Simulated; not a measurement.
# SiO2: response to strain, part 2 of 2

SiO2 is deformed so: zz strain of -3 %. What stress and forces result, by LAPW, PAW and all-electron datasets made for the crystal?

DFT PBE; a database cell (COD). «Crystal datasets» are all-electron PAW datasets made for this crystal. Earlier steps stand in the parts before.

## 5. Datasets made for this crystal

Input file input.yaml:

```yaml
crystal:
  lattice:
    - [4.1801, 0.0, 0.0]
    - [0.0, 4.1801, 0.0]
    - [0.0, 0.0, 2.587766]
  atoms:
    - { symbol: Si, position: [0.0, 0.0, 0.0] }
    - { symbol: Si, position: [0.5, 0.5, 0.5] }
    - { symbol: O, position: [0.3067, 0.3067, 0.0] }
    - { symbol: O, position: [0.1933, 0.8067, 0.5] }
    - { symbol: O, position: [0.6933, 0.6933, 0.0] }
    - { symbol: O, position: [0.8067, 0.1933, 0.5] }
kpoints:
  mp_grid: { grid: [6, 6, 9] }
scf:
  occupations: { method: fermi_dirac, width: 0.03 }
hamiltonian:
  xc: pbe
  pseudopotentials: { kind: all_electron, datasets: crystal }
output:
  forces: true
  stress: true
  eigenvalues: true
  efg: { contact_densities: true }
```

The run is started by

```sh
$ dft run input.yaml --threads 2 --pin off --max-ram 6144MiB --backend cpu --events-out ev --progress --plain --runs-dir out
```

Output:

```text
hamiltonian.pseudopotentials.datasets: crystal makes datasets for this crystal and solves the spheres of its atoms anew in each pass: cutoff 580.0 eV, the density's 2900.0 eV; for an error of 0.50 meV an atom under PBE, 3.0 meV for the cell; an energy difference from a run of another recipe may be off by several times the error for the cell, under r2SCAN by more, where some 0.1 meV an atom stays at smaller errors; O in spheres of 0.910 Å, 6 of its electrons in bands; Si in spheres of 0.810 Å, 4 of its electrons in bands, 8 on its site; only band paths and densities of states list, in semicore columns, the levels of the semicore shells that are solved separately: 2s of Si, 2p of Si
Engine: dft
Pseudopotentials: kind: all_electron
Pseudopotential: Si, paw, valence charge 12, recommended cutoff 580 eV (normal), Koelling and Harmon's equation, gaussian nucleus
Pseudopotential: O, paw, valence charge 6, recommended cutoff 580 eV (normal), Koelling and Harmon's equation, gaussian nucleus
Functional definition: PBE
  parameter kappa = 0.804
  parameter beta = 0.06672455060314922
  exchange = pbe_x(kappa = kappa, mu = beta*pi^2/3)
  correlation = pbe_c(beta = beta)
Crystal: 6 atoms, lattice volume = 45.217 Å³
Basis set: ecut = 580 eV, 1415 PW (Γ), exchange–correlation on 80×80×48 points (8 copies of the dense FFT grid, shifted against one another)
Bands: 22, of which v1, the nominal top of the filled ones, is band 16 counted from 1 (15 counted from 0)
Symmetry: 16 space group operations
Space group: P42/mnm (ITA 136), of the structure as read, at distance tolerance 3.6e-5 Å
k-points: 50 of 324
Non-local potential: Si, projectors of the file, l = 0: 1, l = 1: 1
Non-local potential: O, projectors of the file, l = 0: 1, l = 1: 2
PAW form: soft (Blöchl's): semilocal exchange-correlation on the pseudo side does not see the compensation charge
PAW one-centre angular grid: Si, 110 points (default); XC on its mesh's 1825 points in the sphere
PAW one-centre angular grid: O, 110 points (default); XC on its mesh's 1913 points in the sphere
Initial density: superposition of atomic densities (neutral atoms: chi_scale 0, normalization atom)
Initial wavefunctions: pseudopotential atomic-orbital guess
Functional: x = pbe(κ = 0.804, μ = 0.2195149727645171), c = pbe(β = 0.06672455060314922)
iter 1 solved again at ethr=4.91e-2 eV; its pass at ethr=1.00e-1 eV (dr2=1.57e1 eV) is discarded
SCF iter   1: F=—  HF=-23987.779005 eV  |F-HF|=—  |Δ(HF+E_count)|=         —  Δρ=2.06e-1  dr2=1.48e1  ethr=4.91e-2  ⟨swp⟩=2.4  Hψ=6342  notcnv=0
preconditioner: auto → none  [insulator: Δε(μ)=7.753 eV  Ē_g=20.513 eV  σ=0.030 eV  W_gap=1.00  n_scr=10 (ndim 8)  ℏωp=31.2 eV  f_vac=0.000  D(μ)=0.00/eV (n_scr^D=0)  ε∞_Penn≈3.3]
iter 2 solved again at ethr=2.80e-3 eV; its pass at ethr=4.64e-2 eV (dr2=8.95e-1 eV) is discarded
SCF iter   2: F=—  HF=-23983.627390 eV  |F-HF|=—  |Δ(HF+E_count)|=    4.15e0  Δρ=7.46e-2  dr2=9.44e-1  ethr=2.80e-3  ⟨swp⟩=3.4  Hψ=5557  notcnv=0  defer=30
SCF iter   3: F=—  HF=-23983.413161 eV  |F-HF|=—  |Δ(HF+E_count)|=   2.14e-1  Δρ=2.30e-2  dr2=9.79e-2  ethr=2.80e-3  ⟨swp⟩=3.2  Hψ=2973  notcnv=0  defer=4
SCF iter   4: F=—  HF=-23983.453743 eV  |F-HF|=—  |Δ(HF+E_count)|=   4.06e-2  Δρ=4.54e-3  dr2=5.33e-3  ethr=3.06e-4  ⟨swp⟩=2.6  Hψ=2245  notcnv=0  defer=14
SCF iter   5: F=—  HF=-23983.455401 eV  |F-HF|=—  |Δ(HF+E_count)|=   1.66e-3  Δρ=5.99e-4  dr2=1.19e-4  ethr=1.66e-5  ⟨swp⟩=2.9  Hψ=2723  notcnv=0  defer=27
SCF iter   6: F=—  HF=-23983.456269 eV  |F-HF|=—  |Δ(HF+E_count)|=   8.67e-4  Δρ=1.85e-4  dr2=4.41e-6  ethr=3.71e-7  ⟨swp⟩=3.3  Hψ=3270  notcnv=0  defer=9
SCF iter   7: F=-23983.456273 eV  HF=-23983.456273 eV  |F-HF|=2.52e-7  |Δ(HF+E_count)|=   4.46e-6  Δρ=3.26e-5  dr2=6.94e-8  ethr=1.38e-8  ⟨swp⟩=3.2  Hψ=2378  notcnv=0  defer=3
SCF 1 converged in 7 iterations: F = -23983.456273 eV  dr2 = 6.94e-8
  Residual-converged pass: ⟨swp⟩=4.0  Hψ=3019  notcnv=0  max |occ|·‖R‖ = 6.6e-6 eV (tolerance 6.7e-6 eV)  dr2=6.10e-8  dr2_onsite=4.77e-8  max |Δocc| = 0.0e0
SCF converged after 7 iterations
Free energy (F): -23983.456273 eV
Harris-Foulkes:  -23983.456273 eV  (|F-HF|=2.52e-7)
Internal energy: -23983.456273 eV  (E = F + TS)
E sigma→0 (E₀):  -23983.456273 eV
Past the cutoff: the bands carry plane waves up to 1.75 times it, of which those up to 1.5 times it add -0.000062 eV an atom, each by itself; the spheres take 0.000063 eV an atom off the energy for waves past 1.75 times it
By the cutoff:   a pressure is off by up to 0.006 GPa (1.2 times the spheres' own share and the shells' term, over an atom's volume, and 0.004 GPa: a bound that held against runs at twice the plane waves)
Past the cutoffs: a stress includes 0.0033 GPa for waves and charges beyond them, in addition to the slope of what the spheres take
In the spheres:  the bands' charges fall short by 2.5e-8 e at most (sound up to 1e-3), those of shells solved beside the bands by 1.7e-7 e (sound up to 5e-4)
Fermi energy:    15.306064 eV
--- Per-component energies (eV) ---
  The terms above E_closure are by the made datasets' own strengths, without shells solved beside the bands.
--- Forces (eV/Å), atoms counted from 1 ---
  atom   1  Si     0.00000000     0.00000000     0.00000000
  atom   2  Si     0.00000000     0.00000000     0.00000000
  atom   3  O     -0.21776047    -0.21776047     0.00000000
  atom   4  O      0.21776047    -0.21776047     0.00000000
  atom   5  O      0.21776047     0.21776047     0.00000000
  atom   6  O     -0.21776047     0.21776047     0.00000000
  max |Σ_I F_I| component: 1.11e-16 eV/Å
--- Stress (GPa, compression-positive) ---
       17.407201       0.000000       0.000000
        0.000000      17.407201       0.000000
        0.000000       0.000000      36.534431
  P = ⅓ Tr σ = 23.7829 GPa (237.829 kbar)
  It holds what live shells' own plane waves past their cutoff add
--- PAW observables at the nuclei: V_zz in 10²¹ V/m², potentials from the cell's mean, atoms counted from 1 ---
  atom   1  Si V_zz =    +3.100377   η = 0.1765   by run symmetry: allowed
            electrostatic potential = -1361.948692 V   contact ρ = 12808.456863 e/Å³
  atom   2  Si V_zz =    +3.100377   η = 0.1765   by run symmetry: allowed
            electrostatic potential = -1361.948692 V   contact ρ = 12808.456863 e/Å³
  atom   3  O  V_zz =   -10.313025   η = 0.2370   by run symmetry: allowed
            electrostatic potential = -626.882031 V   contact ρ = 2154.280731 e/Å³
  atom   4  O  V_zz =   -10.313025   η = 0.2370   by run symmetry: allowed
            electrostatic potential = -626.882031 V   contact ρ = 2154.280731 e/Å³
  atom   5  O  V_zz =   -10.313025   η = 0.2370   by run symmetry: allowed
            electrostatic potential = -626.882031 V   contact ρ = 2154.280731 e/Å³
  atom   6  O  V_zz =   -10.313025   η = 0.2370   by run symmetry: allowed
            electrostatic potential = -626.882031 V   contact ρ = 2154.280731 e/Å³
--- Band table (eV; the first three rows and the last of 50) ---
  k-point 0: bands = ["-10.7284", "-7.0024", "-7.0024", "-6.8570", "1.1678", "5.4532", "5.4532", "5.6837", "6.8688", "7.0221", "9.1197", "9.1197", "9.7535", "11.2432", "11.2432", "12.1528", "18.4585", "19.4846", "21.4045", "21.4045"]
  k-point 1: bands = ["-10.5506", "-6.9053", "-6.9053", "-6.8151", "1.2475", "5.6020", "5.6020", "5.8769", "6.4634", "6.6626", "8.5176", "8.5176", "9.1297", "11.1240", "11.1240", "12.0176", "19.0169", "20.4436", "22.1278", "22.1278"]
  k-point 2: bands = ["-10.0356", "-6.7637", "-6.6445", "-6.6445", "1.4252", "5.4635", "5.8691", "6.0247", "6.0247", "6.4427", "7.2013", "7.2013", "7.9704", "10.7418", "10.7418", "11.5748", "19.9888", "22.4007", "22.7220", "23.6794"]
  k-point 49: bands = ["-7.5771", "-7.5771", "-6.3097", "-6.3097", "1.3834", "1.3834", "3.8884", "3.8884", "7.4099", "7.4099", "7.5172", "7.5172", "10.2838", "10.2838", "10.5189", "10.5189", "19.7841", "19.7841", "23.3441", "23.3441"]
```

Wall time 12 s (2 threads of Arm Neoverse V1, shared host); peak memory 0.77 GiB.

Read from it: pressure 23.78 GPa; gap on the k mesh 6.31 eV; largest force 0.308 eV/Å; Vzz Si1 3.10 (η = 0.18), O3 -10.31 (η = 0.24) (10²¹ V/m²).

## 6. Stress and forces compared

Stress (GPa, compression positive):

```tsv
method	xx	yy	zz	yz	xz	xy
LAPW	17.40	17.40	36.53	0.00	0.00	0.00
PAW	17.46	17.46	36.59	0.00	0.00	0.00
crystal datasets	17.41	17.41	36.53	0.00	0.00	0.00
```

Forces (eV/Å):

```tsv
atom	LAPW x	LAPW y	LAPW z	PAW x	PAW y	PAW z	crystal datasets x	crystal datasets y	crystal datasets z
Si1	0.000	0.000	0.000	0.000	0.000	0.000	0.000	0.000	0.000
Si2	0.000	0.000	0.000	0.000	0.000	0.000	0.000	0.000	0.000
O3	-0.218	-0.218	0.000	-0.221	-0.221	0.000	-0.218	-0.218	0.000
O4	0.218	-0.218	0.000	0.221	-0.221	0.000	0.218	-0.218	0.000
O5	0.218	0.218	0.000	0.221	0.221	0.000	0.218	0.218	0.000
O6	-0.218	0.218	0.000	-0.221	0.221	0.000	-0.218	0.218	0.000
```

| method | pressure (GPa) | gap on the k mesh (eV) | largest force (eV/Å) | Vzz Si1 (10²¹ V/m²) | Vzz O3 (10²¹ V/m²) | SCF cycles, all passes |
| --- | --- | --- | --- | --- | --- | --- |
| LAPW | 23.78 | 6.31 | 0.308 | – | – | 7 |
| PAW | 23.83 | 6.29 | 0.312 | 3.12 | -10.54 | 6 |
| crystal datasets | 23.78 | 6.31 | 0.308 | 3.10 | -10.31 | 7 |

## 7. Results

What follows sums up all 2 parts.

| quantity | value |
| --- | --- |
| pressure | LAPW 23.78, PAW 23.83, crystal datasets 23.78 GPa |
| largest shear or deviatoric stress (LAPW) | 12.75 GPa |

In words: The largest part of the stress beyond the pressure is 12.75 GPa in size, in the zz component; the atoms are carried along and not relaxed. No run of the undeformed cell stands beside it, so the pressure holds what the given cell had before the change. PAW: stress within 0.06 GPa of LAPW, forces within 3 meV/Å. Crystal datasets: stress within 0.01 GPa of LAPW, forces within 1 meV/Å.
